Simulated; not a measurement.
# DyHSe (P-6m2): reference runs, part 2 of 2

The steps go on from the part before.

### Step 3. Single point, PBE, collinear spin, ferromagnetic start (atoms moved at random, drawn with an rms of 0.05 Å)

File input.yaml:

```yaml
crystal:
  lattice:
    - [3.8268599555, 0.0, 0.0]
    - [-1.9134299778, 3.3141579382, 0.0]
    - [0.0, 0.0, 3.90631106]
  atoms:
    - { symbol: Dy, position: [-0.001393, 0.007434, -0.003508], spin: 5.0 }
    - { symbol: Se, position: [0.673119, 0.320924, 0.481595] }
    - { symbol: H, position: [0.329977, 0.666857, -0.003499] }
hamiltonian:
  xc: pbe
  pseudopotentials: { kind: paw }
magnetization:
  spin_polarized: true
kpoints:
  mp_grid: { grid: [8, 8, 7] }
scf:
  occupations: { method: fermi_dirac, width: 0.05 }
output:
  forces: true
  stress: true
  eigenvalues: true
```

Potentials or basis: built-in PAW.

Run with:

```bash
dft run input.yaml --threads 2 --pin off --max-ram 5120MiB --backend cpu --events-out ev --progress --plain --runs-dir out
```

The program printed:

```text
Warning: where this run starts from atoms, the 4f shell of Dy (site 0, from 0) starts with a moment of 4.54 μB, by Hund's first rule and in the place of the 5.00 μB that the deck gives it, the electrons of either spin spread evenly over its orbitals. The first iterations hold it so, then one of them chooses the order of the orbitals in the run's own bands; that SCF has its whole band count from the start. To start from spheres of the given moment, with no order chosen, type scf.initial_density.shell_occupations: []
Warning: RAYON_NUM_THREADS=2 ignored (pool sized by the plan → 2); use --threads N
Engine: dft, aarch64-unknown-linux-gnu
Pseudopotentials: kind: paw
Pseudopotential: Dy, paw, valence charge 20, recommended cutoff 420 eV (normal), Dy.paw
Pseudopotential: Se, paw, valence charge 16, recommended cutoff 420 eV (normal), Se.paw
Pseudopotential: H, paw, valence charge 1, recommended cutoff 420 eV (normal), H.paw
Functional definition: PBE
  parameter kappa = 0.804
  parameter beta = 0.06672455060314922
  exchange = pbe_x(kappa = kappa, mu = beta*pi^2/3)
  correlation = pbe_c(beta = beta)
Crystal: 3 atoms, lattice volume = 49.543 Å³
Basis set: ecut = 420 eV, 961 PW (Γ), exchange–correlation on 54×54×54 points (8 copies of the dense FFT grid, shifted against one another)
Bands: 26, of which v1, the nominal top of the filled ones, is band 19 counted from 1 (18 counted from 0)
Symmetry: 1 space group operations
Space group: P1 (ITA 1), of the structure as read, at distance tolerance 3.7e-5 Å
Magnetic group: BNS 1.1 (UNI 1), of the structure as read, at distance tolerance 3.7e-5 Å
k-points: 226 of 448 (time reversal used)
Non-local potential: Dy, projectors of the file, l = 0: 3, l = 1: 2, l = 2: 2, l = 3: 3
Non-local potential: Se, projectors of the file, l = 0: 2, l = 1: 2, l = 2: 3, l = 3: 1
Non-local potential: H, projectors of the file, l = 0: 2, l = 1: 1
PAW form: soft (Blöchl's): semilocal exchange-correlation on the pseudo side does not see the compensation charge
PAW one-centre angular grid: Dy, 590 points (default); XC on 64 Gauss nodes
PAW one-centre angular grid: Se, 590 points (default); XC on 64 Gauss nodes
[... 33 lines left out ...]
SCF iter  23: F=—  HF=-16094.237794 eV  |F-HF|=—  |Δ(HF+E_count)|=   4.21e-7  Δρ=4.72e-6 (↑2.02e-6 ↓4.72e-6)  dr2=1.37e-8  dr2_m=2.31e-9  M=4.981 μB ∫|m|=4.989 μB  β_m=1.00  ethr=3.47e-11  ⟨swp⟩=3.0  Hψ=25730  notcnv=0  defer=456
SCF iter  24: F=-16094.237794 eV  HF=-16094.237794 eV  |F-HF|=1.25e-8  |Δ(HF+E_count)|=   9.57e-8  Δρ=4.16e-6 (↑2.02e-6 ↓4.16e-6)  dr2=1.17e-8  dr2_m=1.36e-9  M=4.981 μB ∫|m|=4.989 μB  ethr=3.47e-11  ⟨swp⟩=9.6  Hψ=60666  notcnv=0
SCF 1 converged in 24 iterations: F = -16094.237794 eV  dr2 = 1.17e-8
SCF converged after 24 iterations
Magnetization: 4.9814 μB (20.9907 up, 16.0093 down)
Absolute magnetization: 4.9860 μB (∫|ρ↑−ρ↓|, with the PAW one-centre terms)
Spin contamination: 0.0129 ħ² per cell (⟨S²⟩ above its minimum at these occupations)
Per-site moments (μB) at R_I (Å): [(4.784597643495152, 0.9014944894227461), (0.03247019175883425, 1.172251833332089), (0.0026425882782045163, 0.9014944894227461)]
Free energy (F): -16094.237794 eV
Harris-Foulkes:  -16094.237794 eV  (|F-HF|=1.25e-8)
Internal energy: -16094.223830 eV  (E = F + TS)
E sigma→0 (E₀):  -16094.230812 eV
Entropy (-TS):   -0.013964 eV (-4.655 meV/atom)
Fermi energy:    11.787769 eV
--- Per-component energies (eV) ---
  E_band       = -320.878578
  E_kinetic    = 507.518879
  E_local      = -5438.940987  (includes V_loc(G=0)·N_el)
  E_nonlocal   = 162.838402
  E_hartree    = 2437.151818
  E_xc         = -301.508369
  E_vxc        = -327.097310  (∫ρ·V_xc dr)
  E_paw        = -8811.333345  (= ΣΔE_a)
  E_vpaw       = -99.495790  (= ΣTr[D̂ρ^β])
  E_aug_tail   = -0.001793  (compensation charges beyond the density's cutoff)
  E_ewald      = -4649.948435
  E_smearing   = -0.013964  (= −TS)
  E_closure    = 0.000000  (closes the sum)
  Σ components = -16094.237794   (vs F -16094.237794, Δ=0.00e0)
--- Forces (eV/Å), atoms counted from 1 ---
  atom   1  Dy     0.32684471    -0.35559394    -0.32150251
  atom   2  Se    -0.35658050     0.30416253     0.38632634
  atom   3  H      0.02973779     0.05143090    -0.06483193
  max |Σ_I F_I| component: 8.10e-6 eV/Å
--- Stress (GPa, compression-positive) ---
        1.288301      -0.257927      -0.273448
       -0.258445       1.065612       0.229040
       -0.273528       0.228963       1.288466
  P = ⅓ Tr σ = 1.2141 GPa (12.141 kbar)
--- Band table (eV; the first three rows and the last of 452) ---
  k-point 0 ↑: bands = ["-34.9473", "-34.8818", "-34.8804", "-34.8802", "-34.8613", "-34.8609", "-10.7667", "-10.4718", "-10.4356", "-1.1165", "7.8346", "7.8536", "7.8842", "7.8904", "7.8993", "8.7210", "8.8964", "9.1926", "10.5999", "10.7028", "10.7267", "13.7601", "16.0878", "16.3836", "16.4858", "16.6560"]
  k-point 1 ↑: bands = ["-34.9460", "-34.8819", "-34.8805", "-34.8801", "-34.8613", "-34.8609", "-10.8081", "-10.4683", "-10.4327", "-0.9664", "7.5806", "7.8513", "7.8736", "7.8857", "7.9099", "8.2984", "8.8396", "9.1927", "10.7125", "10.7491", "11.2543", "14.1067", "15.1339", "15.4886", "17.1368", "17.2135"]
  k-point 2 ↑: bands = ["-34.9430", "-34.8820", "-34.8808", "-34.8802", "-34.8613", "-34.8611", "-10.8990", "-10.4605", "-10.4263", "-0.6010", "6.6230", "7.8396", "7.8478", "7.8935", "7.9250", "8.1116", "8.8190", "9.1929", "10.8396", "10.9960", "11.9415", "14.4400", "14.6287", "15.1743", "16.6010", "17.1379"]
  k-point 225 ↓: bands = ["-34.8799", "-34.8790", "-34.8765", "-34.8556", "-34.8550", "-32.7719", "-9.3123", "-9.3071", "-8.9832", "-0.1182", "8.2463", "8.9100", "9.3170", "10.0439", "11.3436", "11.5388", "11.9398", "12.0148", "12.3974", "12.4945", "12.9505", "16.1687", "18.2436", "18.3193", "18.6840", "19.2062"]
```

It took 84 s on 2 threads of Arm Neoverse V2, shared host; peak memory 0.69 GiB.

Results:

| Item | Value |
| --- | --- |
| Free energy | -16094.2378 eV |
| Pressure | 1.2 GPa |
| Band gap on the k mesh | none (metal or under the smearing width) |
| Net moment | 4.98 μB per cell |
| Absolute moment | 4.99 μB per cell |
| Site moments | Dy +4.78; Se +0.03; H +0.00 μB |

Levels at points of the mesh, in eV from the Fermi level:
Spin up:
| k point | band 18 | band 19 | band 20 | band 21 | band 22 | band 23 | band 24 | band 25 |
| --- | --- | --- | --- | --- | --- | --- | --- | --- |
| (0.00, 0.00, 0.00) | -2.60 | -1.19 | -1.08 | -1.06 | 1.97 | 4.30 | 4.60 | 4.70 |
| (0.00, -0.50, 0.00) | -2.69 | -1.87 | -1.62 | -0.87 | 3.30 | 3.89 | 4.99 | 5.00 |
| (-0.50, 0.00, 0.00) | -2.69 | -1.94 | -1.71 | -0.84 | 3.40 | 3.93 | 5.03 | 5.16 |
| (-0.50, -0.50, 0.00) | -2.70 | -2.08 | -1.82 | -0.89 | 3.46 | 4.04 | 5.17 | 5.56 |
Spin down:
| k point | band 13 | band 14 | band 15 | band 16 | band 17 | band 18 | band 19 | band 20 |
| --- | --- | --- | --- | --- | --- | --- | --- | --- |
| (0.00, 0.00, 0.00) | -1.13 | -1.10 | -0.14 | -0.05 | 0.14 | 0.17 | 0.67 | 0.69 |
| (0.00, -0.50, 0.00) | -1.62 | -1.13 | -0.37 | -0.17 | 0.18 | 0.27 | 0.58 | 0.82 |
| (-0.50, 0.00, 0.00) | -1.72 | -1.09 | -0.37 | -0.17 | 0.19 | 0.25 | 0.57 | 0.84 |
| (-0.50, -0.50, 0.00) | -1.83 | -1.14 | -0.38 | -0.15 | 0.21 | 0.22 | 0.53 | 0.86 |

Caveat: the magnetic or orbital state may not be the lowest; spin-orbit coupling is left out, which moves the levels of the heavy elements; without U or exact exchange the f levels are misplaced, which can shift volumes.
